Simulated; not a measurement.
# C2H9GaS: single points with varied inputs

Aim: run C2H9GaS under a spread of inputs, and see what each costs and gives.

Method: the settings change from run to run; program: unnamed code, Gaussian basis.

## 1. The molecule

An earlier PBE0-D4 in a triple-zeta def2 set relaxation fixed the geometry.

13 atoms, charge 0, spin multiplicity 1.

Atoms are counted from 1 here; the program's logs count them from 0.

Bond lengths: C1–S2 1.794 Å, C1–H5 1.090 Å, C1–H6 1.091 Å, C1–H7 1.090 Å, S2–C3 1.794 Å, S2–Ga4 2.483 Å, C3–H8 1.091 Å, C3–H9 1.090 Å, C3–H10 1.090 Å, Ga4–H11 1.587 Å, Ga4–H12 1.577 Å, Ga4–H13 1.577 Å. Angles: S2–C1–H5 110.0°, S2–C1–H6 110.0°, S2–C1–H7 107.0°, H5–C1–H6 110.9°, H5–C1–H7 109.5°, H6–C1–H7 109.3°, C1–S2–C3 100.5°, C1–S2–Ga4 100.1°, C3–S2–Ga4 100.1°, S2–C3–H8 110.0°, S2–C3–H9 110.0°, S2–C3–H10 107.0°, H8–C3–H9 110.9°, H8–C3–H10 109.3°, H9–C3–H10 109.5°, S2–Ga4–H11 95.0°, S2–Ga4–H12 98.8°, S2–Ga4–H13 98.8° and more.

## 2. RPBE/6-31G

This run has multiplicity 3, restricted open-shell orbitals, D3(BJ) dispersion.

Input file in.yaml:

```yaml
crystal:
  periodic: [false, false, false]
  atoms:
    - {symbol: C, position_ang: [-0.285543, 1.592045, -0.450092]}
    - {symbol: S, position_ang: [0.414259, -0.001747, -0.885329]}
    - {symbol: C, position_ang: [1.616160, -0.201128, 0.431853]}
    - {symbol: Ga, position_ang: [-1.384758, -1.505147, -0.067397]}
    - {symbol: H, position_ang: [0.471944, 2.370272, -0.545279]}
    - {symbol: H, position_ang: [-0.685533, 1.559166, 0.563979]}
    - {symbol: H, position_ang: [-1.096614, 1.785626, -1.151701]}
    - {symbol: H, position_ang: [1.119760, -0.145628, 1.401422]}
    - {symbol: H, position_ang: [2.391616, 0.560428, 0.346913]}
    - {symbol: H, position_ang: [2.061005, -1.188451, 0.310059]}
    - {symbol: H, position_ang: [-1.450900, -0.863631, 1.382727]}
    - {symbol: H, position_ang: [-2.513869, -1.111906, -1.096013]}
    - {symbol: H, position_ang: [-0.637126, -2.884599, -0.226442]}
basis:
  gaussian: {orbitals: 6-31G}
magnetization: {spin_polarized: false, initial_magnetization: 2}
hamiltonian: {xc: {name: RPBE}, dispersion: d3bj}
output: {forces: true}
```

Started as:

```
> dft run in.yaml --threads 4 --pin off --events-out ev --progress --plain --max-ram 10444MiB
```

The log of the run (excerpt; [...] marks lines left out):

```text
Functional definition: RPBE
  name "RPBE"
  cite "Hammer, Hansen & Nørskov, Phys. Rev. B 59, 7413 (1999) doi:10.1103/PhysRevB.59.7413"
  cite "Perdew, Burke & Ernzerhof, Phys. Rev. Lett. 77, 3865 (1996) doi:10.1103/PhysRevLett.77.3865"
[...]
932 factors; integrals over basis functions are off by at most 5.9e-4 eV
[...]
mean field -65413.42677649 eV, -2403.8990952229 hartree, gradient 1.5e-5 eV, S^2 2.000000; 10 other end points of the search recorded, 0 dependent functions left out
[...]
reference -65413.42683301 eV, -2403.8990973000 hartree; 35, 33 occupied and 43, 45 virtual orbitals, 932 factors
Total energy: -65415.06758267 eV, -2403.9593937377 hartree
Atom 0 at    -0.285543     1.592045    -0.450092 Å, force    -0.525915     1.301511     0.077233 eV/Å
Atom 1 at     0.414259    -0.001747    -0.885329 Å, force     0.862340    -0.342346    -1.639172 eV/Å
Atom 2 at     1.616160    -0.201128     0.431853 Å, force     1.454136    -0.070410     0.850141 eV/Å
Atom 3 at    -1.384758    -1.505147    -0.067397 Å, force    -1.274039    -1.679173     1.145011 eV/Å
Atom 4 at     0.471944     2.370272    -0.545279 Å, force     0.227836     0.233884    -0.005460 eV/Å
Atom 5 at    -0.685533     1.559166     0.563979 Å, force    -0.109071    -0.061952     0.402616 eV/Å
Atom 6 at    -1.096614     1.785626    -1.151701 Å, force    -0.274522     0.075892    -0.196445 eV/Å
Atom 7 at     1.119760    -0.145628     1.401422 Å, force    -0.230724     0.064476     0.279415 eV/Å
Atom 8 at     2.391616     0.560428     0.346913 Å, force     0.215145     0.198566     0.040321 eV/Å
Atom 9 at     2.061005    -1.188451     0.310059 Å, force     0.126054    -0.318174    -0.008716 eV/Å
Atom 10 at    -1.450900    -0.863631     1.382727 Å, force    -0.180431     0.829796     0.001038 eV/Å
Atom 11 at    -2.513869    -1.111906    -1.096013 Å, force    -0.547829    -0.048596    -0.204575 eV/Å
Atom 12 at    -0.637126    -2.884599    -0.226442 Å, force     0.257020    -0.183476    -0.741409 eV/Å
Dipole moment:     0.984968     1.067644    -0.042475 e Å
```

Wall time 12 s (4 threads of Arm Neoverse V1, shared host).

Largest force 2.399 eV/Å, dipole 6.98 D.

## 3. wB97X/def2-mTZVPP

Set apart from the defaults: finite nuclei, a point charge of 0.50 e beside it.

Changes to in.yaml since step 2:

```diff
@@ -17,5 +17,3 @@
 basis:
-  gaussian: {orbitals: 6-31G}
-magnetization: {spin_polarized: false, initial_magnetization: 2}
-hamiltonian: {xc: {name: RPBE}, dispersion: d3bj}
-output: {forces: true}
+  gaussian: {orbitals: def2-mTZVPP, nuclear_model: gaussian, point_charges: [{charge: 0.50, position_ang: [7.283, -0.846, -0.054]}]}
+hamiltonian: {xc: {name: wB97X}}
```

Launched as before.

The log of the run (excerpt; [...] marks lines left out):

```text
Functional definition: wB97X
  name "wB97X"
  cite "Chai & Head-Gordon, J. Chem. Phys. 128, 084106 (2008) doi:10.1063/1.2834918"
  cite "Becke, J. Chem. Phys. 107, 8554 (1997) doi:10.1063/1.475007"
[...]
  # The coefficients of nought are those of the uniform gas.
[...]
      + exact_x_lr(omega)
[...]
      + integral(e_c_pw_opposite_spin*poly(b97_u_opposite, 1, cos1, cos2, cos3, cos4))
1545 factors; their error is unknown
335 factors; integrals over basis functions are off by at most 6.4e-6 eV
[...]
mean field -65435.28397119 eV, -2404.7023323129 hartree, gradient 1.4e-5 eV, S^2 0.000000; 0 other end points of the search recorded, 0 dependent functions left out
reference -65435.28393276 eV, -2404.7023309003 hartree; 34, 34 occupied and 112, 112 virtual orbitals, 1545 factors
Total energy: -65435.28393276 eV, -2404.7023309003 hartree
```

Wall time 4.5 s (4 threads of Arm Neoverse V1, shared host); peak memory 0.43 GiB.

## 4. wPBEh/def2-TZVP

Options: finite nuclei.

Changes to in.yaml since step 3:

```diff
@@ -17,3 +17,4 @@
 basis:
-  gaussian: {orbitals: def2-mTZVPP, nuclear_model: gaussian, point_charges: [{charge: 0.50, position_ang: [7.283, -0.846, -0.054]}]}
-hamiltonian: {xc: {name: wB97X}}
+  gaussian: {orbitals: def2-TZVP, nuclear_model: gaussian}
+hamiltonian: {xc: {name: wPBEh}}
+output: {forces: true}
```

Launched as before.

The log of the run (excerpt; [...] marks lines left out):

```text
Functional definition: wPBEh
  name "wPBEh"
  cite "Heyd, Scuseria & Ernzerhof, J. Chem. Phys. 118, 8207 (2003) doi:10.1063/1.1564060"
  cite "Krukau, Vydrov, Izmaylov & Scuseria, J. Chem. Phys. 125, 224106 (2006) doi:10.1063/1.2404663"
  cite "Heyd & Scuseria, J. Chem. Phys. 120, 7274 (2004) doi:10.1063/1.1668634"
  cite "Ernzerhof & Perdew, J. Chem. Phys. 109, 3313 (1998) doi:10.1063/1.476928"
  cite "Perdew, Burke & Ernzerhof, Phys. Rev. Lett. 77, 3865 (1996) doi:10.1103/PhysRevLett.77.3865"
  parent pbe
[...]
1440 factors; their error is unknown
104 factors; integrals over basis functions are off by at most 3.4e-7 eV
[...]
mean field -65422.13334342 eV, -2404.2190556559 hartree, gradient 1.8e-5 eV, S^2 0.000000; 0 other end points of the search recorded, 0 dependent functions left out
[...]
Atom 3 at    -1.384758    -1.505147    -0.067397 Å, force    -0.017459    -0.016909     0.001883 eV/Å
Atom 4 at     0.471944     2.370272    -0.545279 Å, force    -0.007889    -0.002290     0.000412 eV/Å
Atom 5 at    -0.685533     1.559166     0.563979 Å, force     0.003308     0.006670    -0.009128 eV/Å
Atom 6 at    -1.096614     1.785626    -1.151701 Å, force     0.009519     0.001969     0.006182 eV/Å
Atom 7 at     1.119760    -0.145628     1.401422 Å, force     0.010510    -0.000035    -0.008321 eV/Å
Atom 8 at     2.391616     0.560428     0.346913 Å, force    -0.002727    -0.007317     0.003068 eV/Å
Atom 9 at     2.061005    -1.188451     0.310059 Å, force    -0.001541     0.010332     0.001825 eV/Å
Atom 10 at    -1.450900    -0.863631     1.382727 Å, force    -0.007121    -0.008741    -0.002235 eV/Å
Atom 11 at    -2.513869    -1.111906    -1.096013 Å, force     0.000219    -0.006599     0.004709 eV/Å
Atom 12 at    -0.637126    -2.884599    -0.226442 Å, force    -0.007728    -0.000647     0.001153 eV/Å
Dipole moment:     0.622078     0.690416     0.064056 e Å
```

Wall time 4.4 s (4 threads of Arm Neoverse V1, shared host); peak memory 0.64 GiB.

Largest force 0.039 eV/Å, dipole 4.47 D.

## 5. revPBE/aug-cc-pVDZ

Set apart from the defaults: D3(BJ) with three-body dispersion, high accuracy.

Changes to in.yaml since step 4:

```diff
@@ -17,4 +17,4 @@
 basis:
-  gaussian: {orbitals: def2-TZVP, nuclear_model: gaussian}
-hamiltonian: {xc: {name: wPBEh}}
-output: {forces: true}
+  gaussian: {orbitals: aug-cc-pVDZ}
+hamiltonian: {xc: {name: revPBE}, dispersion: d3bjatm}
+accuracy: high
```

Launched as before.

The log of the run:

```text
Functional definition: revPBE
  name "revPBE"
  cite "Zhang & Yang, Phys. Rev. Lett. 80, 890 (1998) doi:10.1103/PhysRevLett.80.890"
  cite "Perdew, Burke & Ernzerhof, Phys. Rev. Lett. 77, 3865 (1996) doi:10.1103/PhysRevLett.77.3865"
  parameter kappa = 1.245
  parameter beta = 0.06672455060314922
  exchange = pbe_x(kappa = kappa, mu = beta*pi^2/3)
  correlation = pbe_c(beta = beta)
3866 factors; integrals over basis functions are off by at most 4.5e-9 eV
mean field evaluation 1: about -65413.8687 eV, gradient 7.2e1 eV
mean field evaluation 2: about -65397.8555 eV, gradient 1.0e2 eV
mean field evaluation 4: about -65426.6830 eV, gradient 4.0e0 eV
mean field evaluation 8: about -65426.7380 eV, gradient 7.7e-2 eV
mean field evaluation 16: about -65426.7380 eV, gradient 1.2e-5 eV
mean field -65426.73796850 eV, -2404.3882725065 hartree, gradient 8.1e-8 eV, S^2 0.000000; 0 other end points of the search recorded, 0 dependent functions left out
reference -65426.73798569 eV, -2404.3882731383 hartree; 34, 34 occupied and 156, 156 virtual orbitals, 3866 factors
Total energy: -65427.46443145 eV, -2404.4149695274 hartree
```

Wall time 11 s (4 threads of Arm Neoverse V1, shared host); peak memory 1.1 GiB.

## 6. wB97X-V/aug-cc-pVDZ

This run has coordinates scaled by 0.92.

Input file in.yaml:

```yaml
crystal:
  periodic: [false, false, false]
  atoms:
    - {symbol: C, position_ang: [-0.262699, 1.464681, -0.414085]}
    - {symbol: S, position_ang: [0.381119, -0.001607, -0.814502]}
    - {symbol: C, position_ang: [1.486867, -0.185038, 0.397305]}
    - {symbol: Ga, position_ang: [-1.273977, -1.384735, -0.062005]}
    - {symbol: H, position_ang: [0.434188, 2.180650, -0.501657]}
    - {symbol: H, position_ang: [-0.630691, 1.434433, 0.518860]}
    - {symbol: H, position_ang: [-1.008885, 1.642776, -1.059565]}
    - {symbol: H, position_ang: [1.030179, -0.133978, 1.289308]}
    - {symbol: H, position_ang: [2.200287, 0.515593, 0.319160]}
    - {symbol: H, position_ang: [1.896125, -1.093375, 0.285254]}
    - {symbol: H, position_ang: [-1.334828, -0.794541, 1.272109]}
    - {symbol: H, position_ang: [-2.312759, -1.022953, -1.008332]}
    - {symbol: H, position_ang: [-0.586156, -2.653831, -0.208327]}
basis:
  gaussian: {orbitals: aug-cc-pVDZ}
hamiltonian: {xc: {name: wB97X-V}}
output: {forces: true}
```

Launched as before.

The log of the run (excerpt; [...] marks lines left out):

```text
Functional definition: wB97X-V
  name "wB97X-V"
  cite "Mardirossian & Head-Gordon, Phys. Chem. Chem. Phys. 16, 9904 (2014) doi:10.1039/C3CP54374A"
  cite "Becke, J. Chem. Phys. 107, 8554 (1997) doi:10.1063/1.475007"
  cite "Vydrov & Van Voorhis, J. Chem. Phys. 133, 244103 (2010) doi:10.1063/1.3521275"
[...]
      + integral(e_c_pw_opposite_spin*poly(b97_u_opposite, cos0, cos1)) + vv10(b, c)
1916 factors; integrals over basis functions are off by at most 6.4e-4 eV
776 factors; integrals over basis functions are off by at most 5.5e-6 eV
[...]
mean field -65423.90488368 eV, -2404.2841585598 hartree, gradient 2.7e-5 eV, S^2 0.000000; 0 other end points of the search recorded, 0 dependent functions left out
[...]
reference -65423.90487899 eV, -2404.2841583875 hartree; 34, 34 occupied and 156, 156 virtual orbitals, 1916 factors
Total energy: -65423.90487899 eV, -2404.2841583875 hartree
[...]
Atom 3 at    -1.273977    -1.384735    -0.062005 Å, force    -0.384843    -0.421625    -0.030119 eV/Å
Atom 4 at     0.434188     2.180650    -0.501657 Å, force     2.842931     3.212121    -0.336849 eV/Å
Atom 5 at    -0.630691     1.434433     0.518860 Å, force    -1.621823     0.053978     3.975459 eV/Å
Atom 6 at    -1.008885     1.642776    -1.059565 Å, force    -3.238653     0.997301    -2.648767 eV/Å
Atom 7 at     1.030179    -0.133978     1.289308 Å, force    -1.783925     0.197693     3.896940 eV/Å
Atom 8 at     2.200287     0.515593     0.319160 Å, force     3.161980     2.911690    -0.181250 eV/Å
Atom 9 at     1.896125    -1.093375     0.285254 Å, force     1.908576    -3.845966    -0.270988 eV/Å
Atom 10 at    -1.334828    -0.794541     1.272109 Å, force    -0.154396     0.862988     2.092025 eV/Å
Atom 11 at    -2.312759    -1.022953    -1.008332 Å, force    -1.762790     0.516395    -1.471810 eV/Å
Atom 12 at    -0.586156    -2.653831    -0.208327 Å, force     1.021468    -2.116138    -0.181715 eV/Å
Dipole moment:     0.623051     0.692095     0.065347 e Å
```

Run time: 14 s. Hardware: 4 threads of Arm Neoverse V1, shared host; peak memory 0.97 GiB.

Largest force 5.892 eV/Å, dipole 4.48 D.

(Part 1 of 2 ends here.)
